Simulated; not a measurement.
# C2H2OTe: single points with varied inputs, part 2 of 2

Gaussian basis; the settings change from run to run. Earlier steps stand in the parts before.

## Step 7: B3LYP5/def2-TZVP

Options: coordinates scaled by 0.96, a point charge of 0.50 e beside it, relativity set to none, high accuracy, the search for lower states set to light.

in.yaml reads:

```yaml
crystal:
  periodic: [false, false, false]
  atoms:
    - {symbol: Te, position_ang: [-1.189910, -0.155681, -1.263323]}
    - {symbol: C, position_ang: [0.314735, 0.330737, -0.244537]}
    - {symbol: C, position_ang: [0.465994, -0.163859, 1.019836]}
    - {symbol: O, position_ang: [0.100247, 0.292715, 2.028653]}
    - {symbol: H, position_ang: [-0.759906, 0.662198, -2.574160]}
    - {symbol: H, position_ang: [1.109159, -1.027549, 0.989179]}
basis:
  gaussian: {orbitals: def2-TZVP, point_charges: [{charge: 0.50, position_ang: [5.038, 0.425, -0.877]}]}
hamiltonian: {xc: {name: B3LYP5}, pseudopotentials: {relativity: none}}
accuracy: high
scf: {lower_state_search: light}
output: {forces: true}
```

The run is started by

```bash
$ dft run in.yaml --threads 2 --pin off --events-out ev --progress --plain --max-ram 4352MiB
```

The program printed:

```text
Functional definition: B3LYP5
  name "B3LYP5"
  cite "Stephens, Devlin, Chabalowski & Frisch, J. Phys. Chem. 98, 11623 (1994) doi:10.1021/j100096a001"
  cite "Becke, Phys. Rev. A 38, 3098 (1988) doi:10.1103/PhysRevA.38.3098"
  cite "Lee, Yang & Parr, Phys. Rev. B 37, 785 (1988) doi:10.1103/PhysRevB.37.785"
  cite "Vosko, Wilk & Nusair, Can. J. Phys. 58, 1200 (1980) doi:10.1139/p80-159"
  parameter a0 = 0.2
  parameter ax = 0.72
  parameter ac = 0.81
  exchange = (1 - a0 - ax)*slater_x + ax*b88_x + a0*exact_x
  correlation = (1 - ac)*vwn5_c + ac*lyp_c
2863 factors; integrals over basis functions are off by at most 4.2e-9 eV
mean field evaluation 1: about -11422.6444 eV, gradient 8.6e1 eV
mean field evaluation 2: about -11208.4894 eV, gradient 2.6e2 eV
mean field evaluation 4: about -11403.1290 eV, gradient 1.2e2 eV
mean field evaluation 8: about -11442.3631 eV, gradient 1.2e0 eV
mean field evaluation 16: about -11442.5111 eV, gradient 3.7e-3 eV
mean field -11442.51112196 eV, -420.5045277194 hartree, gradient 8.7e-8 eV, S^2 0.000000; 0 other end points of the search recorded, 0 dependent functions left out
the calculation of the forces begins
reference -11442.51115825 eV, -420.5045290530 hartree; 23, 23 occupied and 132, 132 virtual orbitals, 2863 factors
Total energy: -11442.51115825 eV, -420.5045290530 hartree
Atom 0 at    -1.189910    -0.155681    -1.263323 Å, force    -2.335380    -1.165679    -0.484557 eV/Å
Atom 1 at     0.314735     0.330737    -0.244537 Å, force     1.527847     1.250852    -1.130045 eV/Å
Atom 2 at     0.465994    -0.163859     1.019836 Å, force     1.260126    -1.301407    -1.909517 eV/Å
Atom 3 at     0.100247     0.292715     2.028653 Å, force    -1.658611     1.969393     4.709776 eV/Å
Atom 4 at    -0.759906     0.662198    -2.574160 Å, force     0.273455     0.678500    -1.186819 eV/Å
Atom 5 at     1.109159    -1.027549     0.989179 Å, force     0.968855    -1.451724    -0.018434 eV/Å
Dipole moment:    -0.518332    -0.357954    -0.847274 e Å
```

Wall time 14 s (2 threads of Arm Neoverse V1, shared host); peak memory 0.67 GiB.

Largest force 5.368 eV/Å, dipole 5.07 D.

## Step 8: PBE/ANO-RCC-VTZP

in.yaml reads:

```yaml
crystal:
  periodic: [false, false, false]
  atoms:
    - {symbol: Te, position_ang: [-1.239489, -0.162168, -1.315961]}
    - {symbol: C, position_ang: [0.327849, 0.344517, -0.254726]}
    - {symbol: C, position_ang: [0.485410, -0.170687, 1.062330]}
    - {symbol: O, position_ang: [0.104424, 0.304912, 2.113180]}
    - {symbol: H, position_ang: [-0.791568, 0.689790, -2.681416]}
    - {symbol: H, position_ang: [1.155374, -1.070364, 1.030395]}
basis:
  gaussian: {orbitals: ANO-RCC-VTZP}
hamiltonian: {xc: {name: PBE}}
```

Launched as before.

The program printed:

```text
Functional definition: PBE
  name "PBE"
  cite "Perdew, Burke & Ernzerhof, Phys. Rev. Lett. 77, 3865 (1996) doi:10.1103/PhysRevLett.77.3865"
  parent pbe
  parameter kappa = 0.804
  parameter beta = 0.06672455060314922
  exchange = pbe_x(kappa = kappa, mu = beta*pi^2/3)
  correlation = pbe_c(beta = beta)
1349 factors; their error is unknown
mean field evaluation 1: about -188983.2170 eV, gradient 8.9e1 eV
mean field evaluation 2: about -188425.4677 eV, gradient 3.2e2 eV
mean field evaluation 4: about -188934.7775 eV, gradient 1.5e2 eV
mean field evaluation 8: about -189005.6514 eV, gradient 1.5e0 eV
mean field evaluation 16: about -189005.6254 eV, gradient 8.5e-3 eV
mean field -189005.62537711 eV, -6945.8286199947 hartree, gradient 4.1e-5 eV, S^2 0.000000; 1 other end points of the search recorded, 0 dependent functions left out
reference -189005.62544167 eV, -6945.8286223670 hartree; 37, 37 occupied and 149, 149 virtual orbitals, 1349 factors
Total energy: -189005.62544167 eV, -6945.8286223670 hartree
Relativity: scalar
```

Run time: 6 s. Hardware: 2 threads of Arm Neoverse V1, shared host; peak memory 0.3 GiB.

## Step 9: revPBE0/def2-TZVPD

Options: charge +1, multiplicity 2.

in.yaml: that of step 8 with these lines changed.

```diff
@@ -10,3 +10,5 @@
 basis:
-  gaussian: {orbitals: ANO-RCC-VTZP}
-hamiltonian: {xc: {name: PBE}}
+  gaussian: {orbitals: def2-TZVPD}
+total_charge: 1
+magnetization: {spin_polarized: true, initial_magnetization: 1}
+hamiltonian: {xc: {name: revPBE0}}
```

Launched as before.

The program printed:

```text
Functional definition: revPBE0
  name "revPBE0"
  cite "Zhang & Yang, Phys. Rev. Lett. 80, 890 (1998) doi:10.1103/PhysRevLett.80.890"
  cite "Adamo & Barone, J. Chem. Phys. 110, 6158 (1999) doi:10.1063/1.478522"
  cite "Perdew, Burke & Ernzerhof, Phys. Rev. Lett. 77, 3865 (1996) doi:10.1103/PhysRevLett.77.3865"
  parameter a = 0.25
  parameter kappa = 1.245
  parameter beta = 0.06672455060314922
  exchange = (1 - a)*pbe_x(kappa = kappa, mu = beta*pi^2/3) + a*exact_x
  correlation = pbe_c(beta = beta)
1111 factors; their error is unknown
mean field evaluation 1: about -11396.1620 eV, gradient 8.0e1 eV
mean field evaluation 2: about -10777.5007 eV, gradient 2.4e2 eV
mean field evaluation 4: about -11369.4309 eV, gradient 1.1e2 eV
mean field evaluation 8: about -11435.4737 eV, gradient 1.4e0 eV
mean field evaluation 16: about -11435.6647 eV, gradient 3.9e-1 eV
mean field evaluation 32: about -11435.6655 eV, gradient 7.4e-5 eV
mean field -11435.66551392 eV, -420.2529562640 hartree, gradient 3.9e-5 eV, S^2 0.850926; 4 other end points of the search recorded, 0 dependent functions left out
reference -11435.66555502 eV, -420.2529577744 hartree; 23, 22 occupied and 168, 169 virtual orbitals, 1111 factors
Total energy: -11435.66555502 eV, -420.2529577744 hartree
```

Run time: 15 s. Hardware: 2 threads of Arm Neoverse V1, shared host; peak memory 0.52 GiB.

⟨S²⟩ 0.851. The spin excess of 0.10 shows a contaminated determinant.

## Step 10: LC-wPBE/def2-TZVPD

This run has atoms shaken by 0.03 Å.

in.yaml reads:

```yaml
crystal:
  periodic: [false, false, false]
  atoms:
    - {symbol: Te, position_ang: [-1.194436, -0.178145, -1.309863]}
    - {symbol: C, position_ang: [0.274586, 0.358526, -0.260014]}
    - {symbol: C, position_ang: [0.502831, -0.168706, 1.053310]}
    - {symbol: O, position_ang: [0.136362, 0.285207, 2.096520]}
    - {symbol: H, position_ang: [-0.767107, 0.726978, -2.686544]}
    - {symbol: H, position_ang: [1.157595, -1.066236, 1.056636]}
basis:
  gaussian: {orbitals: def2-TZVPD}
hamiltonian: {xc: {name: LC-wPBE}}
output: {forces: true}
```

Same command.

The program printed:

```text
Functional definition: LC-wPBE
  name "LC-wPBE"
  cite "Vydrov & Scuseria, J. Chem. Phys. 125, 234109 (2006) doi:10.1063/1.2409292"
  cite "Heyd & Scuseria, J. Chem. Phys. 120, 7274 (2004) doi:10.1063/1.1668634"
  cite "Ernzerhof & Perdew, J. Chem. Phys. 109, 3313 (1998) doi:10.1063/1.476928"
  cite "Perdew, Burke & Ernzerhof, Phys. Rev. Lett. 77, 3865 (1996) doi:10.1103/PhysRevLett.77.3865"
  parent pbe
  parameter omega = 0.4/bohr
  exchange = pbe_x_sr(omega) + exact_x_lr(omega)
  correlation = pbe_c
1083 factors; their error is unknown
418 factors; integrals over basis functions are off by at most 3.6e-5 eV
mean field evaluation 1: about -11435.1467 eV, gradient 5.7e1 eV
mean field evaluation 2: about -11428.0877 eV, gradient 8.6e1 eV
mean field evaluation 4: about -11442.5272 eV, gradient 8.1e0 eV
mean field evaluation 8: about -11442.6953 eV, gradient 2.7e-1 eV
mean field evaluation 16: about -11442.6758 eV, gradient 1.1e-3 eV
mean field -11442.67575190 eV, -420.5105777582 hartree, gradient 7.1e-5 eV, S^2 0.000000; 0 other end points of the search recorded, 0 dependent functions left out
the calculation of the forces begins
reference -11442.67575191 eV, -420.5105777585 hartree; 23, 23 occupied and 168, 168 virtual orbitals, 1083 factors
Total energy: -11442.67575191 eV, -420.5105777585 hartree
Atom 0 at    -1.194436    -0.178145    -1.309863 Å, force    -0.802362     0.051830    -1.349082 eV/Å
Atom 1 at     0.274586     0.358526    -0.260014 Å, force     1.177169     0.116807     0.989926 eV/Å
Atom 2 at     0.502831    -0.168706     1.053310 Å, force     0.315116    -0.485047    -1.093992 eV/Å
Atom 3 at     0.136362     0.285207     2.096520 Å, force    -0.575333     0.764871     1.251519 eV/Å
Atom 4 at    -0.767107     0.726978    -2.686544 Å, force    -0.251411    -0.367678     0.543756 eV/Å
Atom 5 at     1.157595    -1.066236     1.056636 Å, force     0.136821    -0.080784    -0.342127 eV/Å
Dipole moment:    -0.362210    -0.392487    -0.852347 e Å
```

It took 4.4 s on 2 threads of Arm Neoverse V1, shared host; peak memory 0.3 GiB.

Largest force 1.576 eV/Å, dipole 4.83 D.

## Step 11: The runs in one table

```
              level  charge  multiplicity              geometry  functions  energy (eV)   time
    wB97/def2-mTZVP       0             3                shaken        104   -11442.024   49 s
     wB97/def2-TZVP       0             1               relaxed        155   -11445.108    6 s
revPBE/ANO-RCC-VTZP       0             1               relaxed        186  -189016.502    6 s
   wPBEh/def2-TZVPP       0             1               relaxed        171   -11440.918  3.1 s
 PBE0-DH/def2-TZVPP       0             1                shaken        171   -11438.728  2.4 s
   B3LYP5/def2-TZVP       0             1  scaled, point charge        155   -11442.511   14 s
   PBE/ANO-RCC-VTZP       0             1               relaxed        186  -189005.625    6 s
 revPBE0/def2-TZVPD       1             2               relaxed        191   -11435.666   15 s
 LC-wPBE/def2-TZVPD       0             1                shaken        191   -11442.676  4.4 s
```

## Step 12: What came out

The summary covers parts 1 to 2.

```
                                         quantity                      value
                                             runs                          9
                                         quickest  PBE0-DH/def2-TZVPP, 2.4 s
                                          slowest      wB97/def2-mTZVP, 49 s
spread of total energies, same state and geometry                177575.6 eV
```

In words: wB97/def2-mTZVP took 20 times as long as PBE0-DH/def2-TZVPP. The jobs differ in tasks and options as well as level. Total energies at one charge and spin differ by 177576 eV between levels, so only differences within one level mean anything. Some of these runs are scalar-relativistic and others not, which shifts the totals of all-electron atoms past neon by eV; core potentials, where a basis has them, take the core out of the total altogether. At the PBE0-D4/def2-TZVP geometry and in the same state, runs without warnings or point charges leave forces up to 0.42 eV/Å (wB97/def2-TZVP), against 1.6 eV/Å where the atoms were moved.
